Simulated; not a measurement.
# C2H11BFNSi: one molecule under many settings

Aim: run C2H11BFNSi under a spread of inputs, and see what each costs and gives.

Computed with an electronic-structure code, Gaussian basis. Level: the settings change from run to run.

1 further run of the same task is left out (it didn't finish). Runs told in other sessions of the task aren't counted.

## (1) The relaxed structure

The geometry comes from an earlier relaxation with PBE0-D4 in a triple-zeta def2 set; it is a stationary point, not always the lowest conformer.

SMILES `C[B-](C)(F)[NH2+][SiH3]`, 17 atoms, charge 0, spin multiplicity 1.

Atoms are counted from 1 here; the program's logs count them from 0.

Bond lengths: C1–B2 1.603 Å, C1–H7 1.094 Å, C1–H8 1.096 Å, C1–H9 1.097 Å, B2–C3 1.601 Å, B2–F4 1.430 Å, B2–N5 1.691 Å, C3–H10 1.096 Å, C3–H11 1.097 Å, C3–H12 1.094 Å, N5–Si6 1.808 Å, N5–H13 1.017 Å, N5–H14 1.016 Å, Si6–H15 1.473 Å, Si6–H16 1.473 Å, Si6–H17 1.489 Å. Angles: B2–C1–H7 109.7°, B2–C1–H8 112.8°, B2–C1–H9 113.2°, H7–C1–H8 106.5°, H7–C1–H9 106.4°, H8–C1–H9 107.8°, C1–B2–C3 117.3°, C1–B2–F4 112.0°, C1–B2–N5 106.6°, C3–B2–F4 112.1°, C3–B2–N5 107.3°, F4–B2–N5 99.8°, B2–C3–H10 112.8°, B2–C3–H11 112.5°, B2–C3–H12 110.2°, H10–C3–H11 107.8°, H10–C3–H12 106.6°, H11–C3–H12 106.5° and more.

## (2) B97/6-31++G**

Set apart from the defaults: charge -1, multiplicity 2, atoms shaken by 0.08 Å.

Contents of in.yaml:

```yaml
crystal:
  periodic: [false, false, false]
  atoms:
    - {symbol: C, position_ang: [-0.646075, -0.508373, -1.510173]}
    - {symbol: B, position_ang: [-0.138714, -0.889273, -0.035082]}
    - {symbol: C, position_ang: [1.095961, -1.595112, 0.403411]}
    - {symbol: F, position_ang: [-1.297080, -0.578151, 0.743813]}
    - {symbol: N, position_ang: [0.475791, 0.953944, 0.315146]}
    - {symbol: Si, position_ang: [-0.796968, 1.902392, 0.892626]}
    - {symbol: H, position_ang: [-1.077075, -1.610254, -1.879298]}
    - {symbol: H, position_ang: [0.187422, -0.472347, -2.284300]}
    - {symbol: H, position_ang: [-1.207048, 0.133932, -1.791086]}
    - {symbol: H, position_ang: [1.955842, -1.598496, -0.046514]}
    - {symbol: H, position_ang: [1.578737, -1.664711, 1.381903]}
    - {symbol: H, position_ang: [0.701246, -2.728419, 0.131395]}
    - {symbol: H, position_ang: [1.256388, 0.906304, 0.869160]}
    - {symbol: H, position_ang: [0.890063, 1.354055, -0.652011]}
    - {symbol: H, position_ang: [-1.934618, 1.788755, 0.057889]}
    - {symbol: H, position_ang: [-1.122614, 1.480802, 2.456566]}
    - {symbol: H, position_ang: [-0.305416, 3.221685, 0.821423]}
basis:
  gaussian: {orbitals: "6-31++G**"}
total_charge: -1
magnetization: {spin_polarized: true, initial_magnetization: 1}
hamiltonian: {xc: {name: B97}}
output: {forces: true}
```

Run with:

```
$ dft run in.yaml --threads 4 --pin off --events-out ev --progress --plain --max-ram 11315MiB
```

Output, cut to the lines that bear on the results:

```text
Functional definition: B97
  name "B97"
  cite "Becke, J. Chem. Phys. 107, 8554 (1997) doi:10.1063/1.475007"
[...]
      + integral(e_c_pw_opposite_spin*poly(b97_u_opposite, cos0, cos1, cos2))
1644 factors; integrals over basis functions are off by at most 1.2e-3 eV
[...]
mean field -15009.26949627 eV, -551.5804803398 hartree, gradient 5.2e-5 eV, S^2 0.750387; 10 other end points of the search recorded, 0 dependent functions left out
[...]
reference -15009.26956047 eV, -551.5804826988 hartree; 30, 29 occupied and 154, 155 virtual orbitals, 1644 factors
Total energy: -15009.26956047 eV, -551.5804826988 hartree
Atom 0 at    -0.646075    -0.508373    -1.510173 Å, force     8.716284   -13.257274     0.262365 eV/Å
Atom 1 at    -0.138714    -0.889273    -0.035082 Å, force    -2.090818     5.955482    -0.896764 eV/Å
Atom 2 at     1.095961    -1.595112     0.403411 Å, force    -3.665705    -5.595187     2.649622 eV/Å
Atom 3 at    -1.297080    -0.578151     0.743813 Å, force    -0.258500    -2.013532     1.230377 eV/Å
Atom 4 at     0.475791     0.953944     0.315146 Å, force     0.894772     0.087979    -5.265855 eV/Å
Atom 5 at    -0.796968     1.902392     0.892626 Å, force    -1.321410    -0.445285     3.539681 eV/Å
Atom 6 at    -1.077075    -1.610254    -1.879298 Å, force     0.274355     2.348454     0.568773 eV/Å
Atom 7 at     0.187422    -0.472347    -2.284300 Å, force    -0.250571     0.084917     0.861261 eV/Å
Atom 8 at    -1.207048     0.133932    -1.791086 Å, force    -7.972540     8.577574    -2.591762 eV/Å
Atom 9 at     1.955842    -1.598496    -0.046514 Å, force     4.764627     0.752820    -4.320495 eV/Å
Atom 10 at     1.578737    -1.664711     1.381903 Å, force    -1.328617     0.220550     1.052322 eV/Å
Atom 11 at     0.701246    -2.728419     0.131395 Å, force     1.052165     1.652473     0.896615 eV/Å
Atom 12 at     1.256388     0.906304     0.869160 Å, force     2.738072    -0.072068     2.159878 eV/Å
Atom 13 at     0.890063     1.354055    -0.652011 Å, force    -1.028923    -0.897970     2.384248 eV/Å
Atom 14 at    -1.934618     1.788755     0.057889 Å, force    -1.188725    -0.025585    -0.787690 eV/Å
Atom 15 at    -1.122614     1.480802     2.456566 Å, force     0.397955     0.702078    -1.948691 eV/Å
Atom 16 at    -0.305416     3.221685     0.821423 Å, force     0.267579     1.924575     0.206114 eV/Å
Dipole moment:    -1.313617     0.028647     0.284983 e Å
```

Run time: 22 s. Hardware: 4 threads of Intel Xeon 6975P-C, shared host; peak memory 0.99 GiB.

Largest force 15.868 eV/Å, ⟨S²⟩ 0.750.

## (3) rPW86-PBE/def2-TZVPD

Options: D3(BJ) dispersion, the search for lower states set to full.

Contents of in.yaml:

```yaml
crystal:
  periodic: [false, false, false]
  atoms:
    - {symbol: C, position_ang: [-0.511042, -0.668474, -1.597032]}
    - {symbol: B, position_ang: [-0.068095, -0.644246, -0.056955]}
    - {symbol: C, position_ang: [1.066409, -1.677697, 0.397506]}
    - {symbol: F, position_ang: [-1.194156, -0.661673, 0.823724]}
    - {symbol: N, position_ang: [0.517131, 0.912009, 0.253019]}
    - {symbol: Si, position_ang: [-0.817110, 1.905495, 0.961658]}
    - {symbol: H, position_ang: [-0.994136, -1.622871, -1.826706]}
    - {symbol: H, position_ang: [0.336961, -0.574921, -2.285370]}
    - {symbol: H, position_ang: [-1.235577, 0.114945, -1.850608]}
    - {symbol: H, position_ang: [1.989762, -1.579193, -0.184692]}
    - {symbol: H, position_ang: [1.326896, -1.575598, 1.458603]}
    - {symbol: H, position_ang: [0.718682, -2.705946, 0.260109]}
    - {symbol: H, position_ang: [1.300059, 0.845577, 0.898636]}
    - {symbol: H, position_ang: [0.880467, 1.317408, -0.604447]}
    - {symbol: H, position_ang: [-2.004953, 1.804916, 0.097080]}
    - {symbol: H, position_ang: [-1.017136, 1.503278, 2.364747]}
    - {symbol: H, position_ang: [-0.313060, 3.306593, 0.930928]}
basis:
  gaussian: {orbitals: def2-TZVPD}
hamiltonian: {xc: {name: rPW86-PBE}, dispersion: d3bj}
scf: {lower_state_search: full}
```

The command is unchanged.

Output:

```text
Functional definition: rPW86-PBE
  name "rPW86-PBE"
  cite "Murray, Lee & Langreth, J. Chem. Theory Comput. 5, 2754 (2009) doi:10.1021/ct900365q"
  cite "Perdew, Burke & Ernzerhof, Phys. Rev. Lett. 77, 3865 (1996) doi:10.1103/PhysRevLett.77.3865"
  parent pbe
  exchange = rpw86_x
  correlation = pbe_c
1725 factors; their error is unknown
mean field evaluation 1: about -15019.1239 eV, gradient 1.1e2 eV
mean field evaluation 2: about -14899.8563 eV, gradient 2.1e2 eV
mean field evaluation 4: about -15042.6578 eV, gradient 1.4e1 eV
mean field evaluation 8: about -15043.0926 eV, gradient 4.2e-1 eV
mean field evaluation 16: about -15043.0484 eV, gradient 2.6e-3 eV
mean field -15043.04842631 eV, -552.8218331226 hartree, gradient 4.7e-5 eV, S^2 0.000000; 0 other end points of the search recorded, 0 dependent functions left out
reference -15043.04859325 eV, -552.8218392573 hartree; 29, 29 occupied and 301, 301 virtual orbitals, 1725 factors
Total energy: -15043.44758776 eV, -552.8365020351 hartree
```

It took 6.5 s on 4 threads of Intel Xeon 6975P-C, shared host.

## (4) SPW92/aug-pcseg-2

This run has charge +1, multiplicity 2.

in.yaml, as its differences from that of step 3:

```diff
@@ -21,4 +21,6 @@
 basis:
-  gaussian: {orbitals: def2-TZVPD}
-hamiltonian: {xc: {name: rPW86-PBE}, dispersion: d3bj}
-scf: {lower_state_search: full}
+  gaussian: {orbitals: aug-pcseg-2}
+total_charge: 1
+magnetization: {spin_polarized: true, initial_magnetization: 1}
+hamiltonian: {xc: {name: SPW92}}
+output: {forces: true}
```

Same command.

Output, cut to the lines that bear on the results:

```text
Functional definition: SPW92
  name "SPW92"
  cite "Dirac, Proc. Camb. Phil. Soc. 26, 376 (1930) doi:10.1017/S0305004100016108"
  cite "Slater, Phys. Rev. 81, 385 (1951) doi:10.1103/PhysRev.81.385"
  cite "Perdew & Wang, Phys. Rev. B 45, 13244 (1992) doi:10.1103/PhysRevB.45.13244"
[...]
1996 factors; their error is unknown
[...]
mean field -14920.56913872 eV, -548.3208023230 hartree, gradient 8.2e-6 eV, S^2 0.751103; 8 other end points of the search recorded, 0 dependent functions left out
[...]
reference -14920.56919978 eV, -548.3208045669 hartree; 29, 28 occupied and 504, 505 virtual orbitals, 1996 factors
Total energy: -14920.56919978 eV, -548.3208045669 hartree
Atom 0 at    -0.511042    -0.668474    -1.597032 Å, force     0.214347    -1.208902    -1.548656 eV/Å
Atom 1 at    -0.068095    -0.644246    -0.056955 Å, force    -1.437809     3.052401     2.794868 eV/Å
[...]
Atom 7 at     0.336961    -0.574921    -2.285370 Å, force     0.364308    -0.048723     0.143660 eV/Å
Atom 8 at    -1.235577     0.114945    -1.850608 Å, force    -0.233754     0.557610     0.735392 eV/Å
Atom 9 at     1.989762    -1.579193    -0.184692 Å, force    -0.023416     0.247987    -0.359639 eV/Å
Atom 10 at     1.326896    -1.575598     1.458603 Å, force    -0.457953     0.557473     0.355267 eV/Å
Atom 11 at     0.718682    -2.705946     0.260109 Å, force    -0.222934    -0.194744    -0.127291 eV/Å
Atom 12 at     1.300059     0.845577     0.898636 Å, force     0.487045     0.005045     0.405648 eV/Å
Atom 13 at     0.880467     1.317408    -0.604447 Å, force     0.278459     0.284723    -0.480386 eV/Å
Atom 14 at    -2.004953     1.804916     0.097080 Å, force    -0.230924    -0.288929    -0.275729 eV/Å
Atom 15 at    -1.017136     1.503278     2.364747 Å, force    -0.037071    -0.271132     0.124940 eV/Å
Atom 16 at    -0.313060     3.306593     0.930928 Å, force     0.074850    -0.018776    -0.091894 eV/Å
Dipole moment:     0.626636     0.081022    -0.339883 e Å
```

It took 32 s on 4 threads of Intel Xeon 6975P-C, shared host; peak memory 4.3 GiB.

Largest force 4.381 eV/Å, ⟨S²⟩ 0.751.

## (5) LC-wPBE/x2c-TZVPPall

Options: unrestricted orbitals.

in.yaml, as its differences from that of step 4:

```diff
@@ -21,6 +21,5 @@
 basis:
-  gaussian: {orbitals: aug-pcseg-2}
-total_charge: 1
-magnetization: {spin_polarized: true, initial_magnetization: 1}
-hamiltonian: {xc: {name: SPW92}}
+  gaussian: {orbitals: x2c-TZVPPall}
+magnetization: {spin_polarized: true, initial_magnetization: 0}
+hamiltonian: {xc: {name: LC-wPBE}}
 output: {forces: true}
```

The command is unchanged.

Output, cut to the lines that bear on the results:

```text
Functional definition: LC-wPBE
  name "LC-wPBE"
  cite "Vydrov & Scuseria, J. Chem. Phys. 125, 234109 (2006) doi:10.1063/1.2409292"
  cite "Heyd & Scuseria, J. Chem. Phys. 120, 7274 (2004) doi:10.1063/1.1668634"
  cite "Ernzerhof & Perdew, J. Chem. Phys. 109, 3313 (1998) doi:10.1063/1.476928"
  cite "Perdew, Burke & Ernzerhof, Phys. Rev. Lett. 77, 3865 (1996) doi:10.1103/PhysRevLett.77.3865"
  parent pbe
[...]
1792 factors; their error is unknown
614 factors; integrals over basis functions are off by at most 2.7e-5 eV
[...]
mean field -15034.78562194 eV, -552.5181806625 hartree, gradient 3.1e-5 eV, S^2 0.000000; 0 other end points of the search recorded, 0 dependent functions left out
[...]
reference -15034.78562195 eV, -552.5181806629 hartree; 29, 29 occupied and 322, 322 virtual orbitals, 1792 factors
Total energy: -15034.78562195 eV, -552.5181806629 hartree
Relativity: scalar
[...]
Atom 7 at     0.336961    -0.574921    -2.285370 Å, force    -0.056664    -0.006176     0.066952 eV/Å
Atom 8 at    -1.235577     0.114945    -1.850608 Å, force     0.064542    -0.060102     0.037231 eV/Å
Atom 9 at     1.989762    -1.579193    -0.184692 Å, force    -0.079987     0.005132     0.037256 eV/Å
Atom 10 at     1.326896    -1.575598     1.458603 Å, force    -0.030631     0.001323    -0.091510 eV/Å
Atom 11 at     0.718682    -2.705946     0.260109 Å, force     0.016743     0.090294     0.005397 eV/Å
Atom 12 at     1.300059     0.845577     0.898636 Å, force    -0.070724    -0.014991    -0.051543 eV/Å
Atom 13 at     0.880467     1.317408    -0.604447 Å, force    -0.037416    -0.045372     0.051888 eV/Å
Atom 14 at    -2.004953     1.804916     0.097080 Å, force     0.076648     0.009038     0.060192 eV/Å
Atom 15 at    -1.017136     1.503278     2.364747 Å, force     0.011566     0.030449    -0.093146 eV/Å
Atom 16 at    -0.313060     3.306593     0.930928 Å, force    -0.025099    -0.091515    -0.000039 eV/Å
Dipole moment:     0.461976     0.746555     0.013672 e Å
```

Run time: 6 s. Hardware: 4 threads of Intel Xeon 6975P-C, shared host; peak memory 1.1 GiB.

Largest force 0.224 eV/Å, dipole 4.22 D, ⟨S²⟩ 0.000.

(Part 1 of 2 ends here.)
